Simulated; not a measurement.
**AlGaHCl (singlet): one geometry, many settings at a displaced geometry (v2)**

Aim: run AlGaHCl (singlet) at one geometry under a spread of methods and options, and see what each costs and gives.

Computed with an electronic-structure code, Gaussian basis. Level: the settings change from run to run.

13 further runs of the same task are left out: 9 that didn't finish, 4 set aside as unsound or not needed.

## (1) The geometry

The geometry is a PBE0/def2-TZVP stationary point (not a proven minimum) with its atoms shifted at random (size 0.100 Å). No spin-orbit coupling is included. The filled d shell of Ga may be among the frozen orbitals whatever the setting's name suggests; the logs give the count.

4 atoms, charge 0, spin multiplicity 1.

Atoms are counted from 1 here; the program's logs count them from 0.

Bond lengths: Al1–Ga2 2.674 Å, Al1–H4 1.708 Å, Ga2–Cl3 2.186 Å. Angles: Ga2–Al1–H4 48.4°, Al1–Ga2–Cl3 148.1°.

As a file:

```xyz
4
charge 0, multiplicity 1
Al    0.1099    0.3287    2.6110
Ga   -0.0550   -0.3170    0.0215
Cl    0.0216    0.3365   -2.0636
H     0.1047    1.2925    1.2015
```

## (2) MP2 on RHF/cc-pVDZ

in.yaml

```yaml
crystal:
  periodic: [false, false, false]
  atoms:
    - {symbol: Al, position_ang: [0.109860, 0.328749, 2.611028]}
    - {symbol: Ga, position_ang: [-0.055014, -0.317004, 0.021528]}
    - {symbol: Cl, position_ang: [0.021606, 0.336490, -2.063621]}
    - {symbol: H, position_ang: [0.104715, 1.292507, 1.201453]}
basis:
  gaussian: {orbitals: cc-pVDZ}
magnetization: {spin_polarized: false}
correlation: {method: mp2, electrons: all}
accuracy: high
scf: {lower_state_search: full}
output: {forces: true}
```

Started as:

```console
$ dft run in.yaml --threads 1 --pin off --events-out ev --progress --plain --max-ram 2393MiB
```

Output:

```text
Functional definition: HF
  name "HF"
  cite "Fock, Z. Phys. 61, 126 (1930) doi:10.1007/BF01340294"
  parent pbe
  exchange = exact_x
  correlation = 0
1452 factors; integrals over basis functions are off by at most 4.7e-9 eV
mean field evaluation 1: about -71435.4111 eV, gradient 1.4e1 eV
mean field evaluation 2: about -71435.4198 eV, gradient 1.4e1 eV
mean field evaluation 4: about -71436.4250 eV, gradient 1.4e0 eV
mean field evaluation 8: about -71436.4483 eV, gradient 4.9e-4 eV
mean field -71436.44833710 eV, -2625.2410550247 hartree, gradient 1.6e-8 eV, S^2 0.000000; 0 other end points of the search recorded, 0 dependent functions left out; unrestricted orbitals would lower it
mean field evaluation 16: about -71436.4503 eV, gradient 1.9e-1 eV
reference -71436.44833710 eV, -2625.2410550247 hartree; 31, 31 occupied and 37, 37 virtual orbitals, 1452 factors
second order -7.64417384 eV of doubles, -0.00000000 eV of singles
the calculation of the forces begins
Total energy: -71444.09251094 eV, -2625.5219732320 hartree
Atom 0 at     0.109860     0.328749     2.611028 Å, force    -0.001599    -0.254883     0.457431 eV/Å
Atom 1 at    -0.055014    -0.317004     0.021528 Å, force    -0.020668    -0.249105     0.016285 eV/Å
Atom 2 at     0.021606     0.336490    -2.063621 Å, force     0.003302     0.082163    -0.139583 eV/Å
Atom 3 at     0.104715     1.292507     1.201453 Å, force     0.018965     0.421825    -0.334133 eV/Å
Dipole moment:    -0.012354    -0.016314     0.408784 e Å
```

Run time: 8.5 s. Hardware: 1 thread of Arm Neoverse V1, shared host.

## (3) HF/6-31G*

in.yaml, as its differences from that of step 2:

```diff
@@ -8,7 +8,5 @@
 basis:
-  gaussian: {orbitals: cc-pVDZ}
+  gaussian: {orbitals: "6-31G*"}
 magnetization: {spin_polarized: false}
-correlation: {method: mp2, electrons: all}
-accuracy: high
-scf: {lower_state_search: full}
-output: {forces: true}
+hamiltonian: {xc: hf}
+output: {forces: true, orbitals: {seedname: orbitals}}
```

Launched as before.

Output, shortened:

```text
Functional definition: HF
  name "HF"
  cite "Fock, Z. Phys. 61, 126 (1930) doi:10.1007/BF01340294"
  parent pbe
[...]
672 factors; integrals over basis functions are off by at most 6.8e-4 eV
[...]
mean field -71428.62954800 eV, -2624.9537198248 hartree, gradient 1.9e-5 eV, S^2 0.000000; 0 other end points of the search recorded, 0 dependent functions left out
[...]
reference -71428.62954800 eV, -2624.9537198248 hartree; 31, 31 occupied and 44, 44 virtual orbitals, 672 factors
Total energy: -71428.62954800 eV, -2624.9537198248 hartree
Atom 0 at     0.109860     0.328749     2.611028 Å, force     0.014785    -0.106399     0.652826 eV/Å
Atom 1 at    -0.055014    -0.317004     0.021528 Å, force    -0.072651    -0.668264    -0.251967 eV/Å
Atom 2 at     0.021606     0.336490    -2.063621 Å, force     0.012936     0.191054    -0.249306 eV/Å
Atom 3 at     0.104715     1.292507     1.201453 Å, force     0.044929     0.583608    -0.151553 eV/Å
Dipole moment:    -0.015271    -0.003495     0.455428 e Å
```

Run time: 1.6 s. Hardware: 1 thread of Arm Neoverse V1, shared host.

## (4) CCSDT(Q)/B on RHF/STO-3G

in.yaml, as its differences from that of step 3:

```diff
@@ -8,5 +8,5 @@
 basis:
-  gaussian: {orbitals: "6-31G*"}
+  gaussian: {orbitals: STO-3G}
 magnetization: {spin_polarized: false}
-hamiltonian: {xc: hf}
-output: {forces: true, orbitals: {seedname: orbitals}}
+correlation: {method: ccsdt_q_b, electrons: outside_noble_gas}
+scf: {omitted_lower_state_checks: [cluster_reference]}
```

Same command.

Output, shortened:

```text
Functional definition: HF
  name "HF"
  cite "Fock, Z. Phys. 61, 126 (1930) doi:10.1007/BF01340294"
  parent pbe
[...]
554 factors; integrals over basis functions are off by at most 4.4e-8 eV
[...]
mean field -70613.93392027 eV, -2595.0142077263 hartree, gradient 1.6e-6 eV, S^2 0.000000; 7 other end points of the search recorded, 0 dependent functions left out; unrestricted orbitals would lower it
24 core orbitals not correlated, not the lowest: weight in the atoms' cores, before any rotation towards them, 0.583 or more for the frozen orbitals, at most 0.411 for the correlated occupied ones
reference -70613.93392027 eV, -2595.0142077263 hartree; 7, 7 occupied and 6, 6 virtual orbitals, 554 factors
second order -1.52691177 eV of doubles, -0.00000000 eV of singles
cycle   1  -1.94846676 eV  change   -4.2e-1 eV  update   8.6e-2
[...]
cycle  17  -2.31453891 eV  change   -6.3e-7 eV  update   1.3e-6
perturbative correction -0.00251618 eV, -0.0000924678 hartree
Total energy: -70616.25097535 eV, -2595.0993579301 hartree
Checks for a lower state left out: cluster_reference
```

Wall time 1.5 s (1 thread of Arm Neoverse V1, shared host).

From the report: correlation -2.3171 eV; T1 0.014; largest double amplitude 0.09.

## (5) HF/def2-mTZVP

in.yaml, as its differences from that of step 4:

```diff
@@ -8,5 +8,6 @@
 basis:
-  gaussian: {orbitals: STO-3G}
+  gaussian: {orbitals: def2-mTZVP}
 magnetization: {spin_polarized: false}
-correlation: {method: ccsdt_q_b, electrons: outside_noble_gas}
-scf: {omitted_lower_state_checks: [cluster_reference]}
+hamiltonian: {xc: hf}
+accuracy: high
+output: {forces: true, orbitals: {seedname: orbitals}}
```

Same command.

Output, shortened:

```text
Functional definition: HF
  name "HF"
  cite "Fock, Z. Phys. 61, 126 (1930) doi:10.1007/BF01340294"
  parent pbe
[...]
1459 factors; integrals over basis functions are off by at most 8.6e-9 eV
[...]
mean field -71437.36533714 eV, -2625.2747541546 hartree, gradient 3.5e-8 eV, S^2 0.000000; 0 other end points of the search recorded, 0 dependent functions left out
[...]
reference -71437.36533714 eV, -2625.2747541546 hartree; 31, 31 occupied and 52, 52 virtual orbitals, 1459 factors
Total energy: -71437.36533714 eV, -2625.2747541546 hartree
Atom 0 at     0.109860     0.328749     2.611028 Å, force     0.015351    -0.069912     0.633456 eV/Å
Atom 1 at    -0.055014    -0.317004     0.021528 Å, force    -0.058442    -0.529731    -0.278632 eV/Å
Atom 2 at     0.021606     0.336490    -2.063621 Å, force     0.008150     0.153733    -0.195167 eV/Å
Atom 3 at     0.104715     1.292507     1.201453 Å, force     0.034941     0.445910    -0.159657 eV/Å
Dipole moment:    -0.017344    -0.041988     0.467952 e Å
```

Wall time 3.6 s (1 thread of Arm Neoverse V1, shared host).

## (6) BCCD on RHF/cc-pVDZ

in.yaml, as its differences from that of step 5:

```diff
@@ -8,6 +8,5 @@
 basis:
-  gaussian: {orbitals: def2-mTZVP}
+  gaussian: {orbitals: cc-pVDZ, point_charges: [{charge: -0.50, position_ang: [3.810, 0.923, -0.270]}]}
 magnetization: {spin_polarized: false}
-hamiltonian: {xc: hf}
-accuracy: high
-output: {forces: true, orbitals: {seedname: orbitals}}
+correlation: {method: bccd, electrons: outside_noble_gas}
+output: {forces: true}
```

Same command.

Output, shortened:

```text
Functional definition: HF
  name "HF"
  cite "Fock, Z. Phys. 61, 126 (1930) doi:10.1007/BF01340294"
  parent pbe
[...]
742 factors; integrals over basis functions are off by at most 1.1e-3 eV
[...]
mean field -71436.61796916 eV, -2625.2472888878 hartree, gradient 1.7e-6 eV, S^2 0.000000; 0 other end points of the search recorded, 0 dependent functions left out; unrestricted orbitals would lower it
24 core orbitals not correlated: weight in the atoms' cores, before any rotation towards them, 0.990 or more for the frozen orbitals, at most 0.017 for the correlated occupied ones
reference -71436.61796916 eV, -2625.2472888878 hartree; 7, 7 occupied and 37, 37 virtual orbitals, 742 factors
second order -6.56284433 eV of doubles, -0.00000000 eV of singles
cycle   1  -7.31534441 eV  change   -7.5e-1 eV  update   9.0e-2
[...]
cycle  13  -7.63109870 eV  change   -2.1e-6 eV  update   2.4e-6
[...]
Total energy: -71444.24906786 eV, -2625.5277265924 hartree
Atom 0 at     0.109860     0.328749     2.611028 Å, force     0.051809    -0.130527     0.460147 eV/Å
Atom 1 at    -0.055014    -0.317004     0.021528 Å, force     0.141004    -0.371779    -0.051113 eV/Å
Atom 2 at     0.021606     0.336490    -2.063621 Å, force    -0.090820     0.133476    -0.304549 eV/Å
Atom 3 at     0.104715     1.292507     1.201453 Å, force    -0.006358     0.423437    -0.187628 eV/Å
Dipole moment:     0.162201     0.010217     0.341754 e Å
```

Wall time 4.5 s (1 thread of Arm Neoverse V1, shared host).

From the report: correlation -7.6311 eV; largest double amplitude 0.08.

## (7) HF/cc-pVDZ

in.yaml, as its differences from that of step 6:

```diff
@@ -8,5 +8,5 @@
 basis:
-  gaussian: {orbitals: cc-pVDZ, point_charges: [{charge: -0.50, position_ang: [3.810, 0.923, -0.270]}]}
+  gaussian: {orbitals: cc-pVDZ}
 magnetization: {spin_polarized: false}
-correlation: {method: bccd, electrons: outside_noble_gas}
-output: {forces: true}
+hamiltonian: {xc: hf}
+output: {orbitals: {seedname: orbitals}}
```

Same command.

Output:

```text
Functional definition: HF
  name "HF"
  cite "Fock, Z. Phys. 61, 126 (1930) doi:10.1007/BF01340294"
  parent pbe
  exchange = exact_x
  correlation = 0
742 factors; integrals over basis functions are off by at most 1.1e-3 eV
mean field evaluation 1: about -71435.4138 eV, gradient 1.4e1 eV
mean field evaluation 2: about -71435.4199 eV, gradient 1.4e1 eV
mean field evaluation 4: about -71436.4240 eV, gradient 1.4e0 eV
mean field evaluation 8: about -71436.4481 eV, gradient 4.8e-4 eV
mean field -71436.44811102 eV, -2625.2410467162 hartree, gradient 2.7e-5 eV, S^2 0.000000; 0 other end points of the search recorded, 0 dependent functions left out
reference -71436.44811102 eV, -2625.2410467162 hartree; 31, 31 occupied and 37, 37 virtual orbitals, 742 factors
Total energy: -71436.44811102 eV, -2625.2410467162 hartree
```

It took 1.1 s on 1 thread of Arm Neoverse V1, shared host.

## (8) BCCD on UHF/cc-pVDZ

in.yaml, as its differences from that of step 7:

```diff
@@ -9,4 +9,5 @@
   gaussian: {orbitals: cc-pVDZ}
-magnetization: {spin_polarized: false}
-hamiltonian: {xc: hf}
-output: {orbitals: {seedname: orbitals}}
+magnetization: {spin_polarized: true, initial_magnetization: 0}
+correlation: {method: bccd, electrons: outside_noble_gas}
+accuracy: high
+scf: {lower_state_search: off}
```

Same command.

Output, shortened:

```text
Functional definition: HF
  name "HF"
  cite "Fock, Z. Phys. 61, 126 (1930) doi:10.1007/BF01340294"
  parent pbe
[...]
1452 factors; integrals over basis functions are off by at most 4.7e-9 eV
[...]
mean field -71436.44833710 eV, -2625.2410550247 hartree, gradient 3.1e-8 eV, S^2 0.000000; 0 other end points of the search recorded, 0 dependent functions left out
24 core orbitals not correlated: weight in the atoms' cores, before any rotation towards them, 0.989 or more for the frozen orbitals, at most 0.017 for the correlated occupied ones
reference -71436.44833710 eV, -2625.2410550247 hartree; 7, 7 occupied and 37, 37 virtual orbitals, 1452 factors
second order -6.58098319 eV of doubles, -0.00000000 eV of singles
cycle   1  -7.33366929 eV  change   -7.5e-1 eV  update   9.0e-2
[...]
cycle  26  -7.65192451 eV  change   6.3e-10 eV  update  8.1e-10
Total energy: -71444.10026162 eV, -2625.5222580639 hartree
Checks for a lower state left out: stability, starts, cluster_reference, orbital_swaps, neighbouring_geometries, increment
```

Run time: 9.5 s. Hardware: 1 thread of Arm Neoverse V1, shared host; peak memory 0.33 GiB.

From the report: ⟨S²⟩ of the determinant 0.000 (pure singlet: 0.00); correlation -7.6519 eV; largest double amplitude 0.08.

## (9) MP2 on RHF/cc-pVDZ

in.yaml

```yaml
crystal:
  periodic: [false, false, false]
  atoms:
    - {symbol: Al, position_ang: [0.109860, 0.328749, 2.611028]}
    - {symbol: Ga, position_ang: [-0.055014, -0.317004, 0.021528]}
    - {symbol: Cl, position_ang: [0.021606, 0.336490, -2.063621]}
    - {symbol: H, position_ang: [0.104715, 1.292507, 1.201453]}
basis:
  gaussian: {orbitals: cc-pVDZ, fitting: {mean_field: def2-universal-jkfit}}
magnetization: {spin_polarized: false}
correlation: {method: mp2, electrons: outside_noble_gas}
```

The command is unchanged.

Output:

```text
Functional definition: HF
  name "HF"
  cite "Fock, Z. Phys. 61, 126 (1930) doi:10.1007/BF01340294"
  parent pbe
  exchange = exact_x
  correlation = 0
540 factors; integrals over basis functions are off by at most 4.2e-1 eV
mean field evaluation 1: about -71435.4187 eV, gradient 1.4e1 eV
mean field evaluation 2: about -71436.2908 eV, gradient 6.3e0 eV
mean field evaluation 4: about -71436.4434 eV, gradient 3.6e-1 eV
mean field -71436.44578750 eV, -2625.2409613285 hartree, gradient 1.5e-6 eV, S^2 0.000000; 0 other end points of the search recorded, 0 dependent functions left out; unrestricted orbitals would lower it
mean field evaluation 8: about -71436.4106 eV, gradient 2.7e0 eV
24 core orbitals not correlated: weight in the atoms' cores, before any rotation towards them, 0.989 or more for the frozen orbitals, at most 0.017 for the correlated occupied ones
reference -71436.44578750 eV, -2625.2409613285 hartree; 7, 7 occupied and 37, 37 virtual orbitals, 540 factors
second order -6.57736914 eV of doubles, -0.00000000 eV of singles
Total energy: -71443.02315664 eV, -2625.4826751861 hartree
```

Wall time 0.79 s (1 thread of Arm Neoverse V1, shared host).

## (10) BCCD on RHF/cc-pVDZ

in.yaml, as its differences from that of step 9:

```diff
@@ -8,4 +8,6 @@
 basis:
-  gaussian: {orbitals: cc-pVDZ, fitting: {mean_field: def2-universal-jkfit}}
+  gaussian: {orbitals: cc-pVDZ, fitting: {mean_field: def2-universal-jkfit}, point_charges: [{charge: -1.00, position_ang: [2.823, 0.884, 0.864]}]}
 magnetization: {spin_polarized: false}
-correlation: {method: mp2, electrons: outside_noble_gas}
+correlation: {method: bccd, electrons: valence}
+scf: {lower_state_search: off}
+output: {forces: true}
```

Same command.

Output, shortened:

```text
Functional definition: HF
  name "HF"
  cite "Fock, Z. Phys. 61, 126 (1930) doi:10.1007/BF01340294"
  parent pbe
[...]
540 factors; integrals over basis functions are off by at most 4.2e-1 eV
[...]
mean field -71437.66390407 eV, -2625.2857262867 hartree, gradient 1.2e-6 eV, S^2 0.000000; 0 other end points of the search recorded, 0 dependent functions left out
19 core orbitals not correlated: weight in the atoms' cores, before any rotation towards them, 1.000 or more for the frozen orbitals, at most 0.000 for the correlated occupied ones
reference -71437.66390407 eV, -2625.2857262867 hartree; 12, 12 occupied and 37, 37 virtual orbitals, 540 factors
second order -7.00404446 eV of doubles, -0.00000000 eV of singles
cycle   1  -7.73425418 eV  change   -7.3e-1 eV  update   9.1e-2
[...]
cycle  12  -8.06800149 eV  change   -4.4e-7 eV  update   4.0e-6
[...]
Total energy: -71445.73190556 eV, -2625.5822198729 hartree
Atom 0 at     0.109860     0.328749     2.611028 Å, force     0.567252     0.077230     0.032097 eV/Å
Atom 1 at    -0.055014    -0.317004     0.021528 Å, force     0.679402    -0.067052     0.574858 eV/Å
Atom 2 at     0.021606     0.336490    -2.063621 Å, force    -0.103728     0.229932    -0.669157 eV/Å
Atom 3 at     0.104715     1.292507     1.201453 Å, force    -0.268612     0.192469    -0.183433 eV/Å
Dipole moment:     0.525600     0.147382     0.438582 e Å
Checks for a lower state left out: starts, cluster_reference, orbital_swaps, neighbouring_geometries, increment
```

Wall time 4.6 s (1 thread of Arm Neoverse V1, shared host).

From the report: correlation -8.0680 eV; largest double amplitude 0.08.

## (11) The runs in one table

```
                                      level         correlated  functions  energy (eV)    time
                         MP2 on RHF/cc-pVDZ                all         68  -71444.0925   8.5 s
                                  HF/6-31G*                            75  -71428.6295   1.6 s
                   CCSDT(Q)/B on RHF/STO-3G  outside noble gas         37  -70616.2510   1.5 s
                              HF/def2-mTZVP                            83  -71437.3653   3.6 s
BCCD on RHF/cc-pVDZ (beside a point charge)  outside noble gas         68  -71444.2491   4.5 s
                                 HF/cc-pVDZ                            68  -71436.4481   1.1 s
                        BCCD on UHF/cc-pVDZ  outside noble gas         68  -71444.1003   9.5 s
                         MP2 on RHF/cc-pVDZ  outside noble gas         68  -71443.0232  0.79 s
BCCD on RHF/cc-pVDZ (beside a point charge)            valence         68  -71445.7319   4.6 s
```

## (12) What came out

| quantity | value |
| --- | --- |
| runs | 9 |
| quickest | MP2 on RHF/cc-pVDZ, 0.79 s |
| slowest | BCCD on UHF/cc-pVDZ, 9.5 s |

**Reading.** Total energies in different bases, with other cores or another treatment of relativity can't be set against each other. 
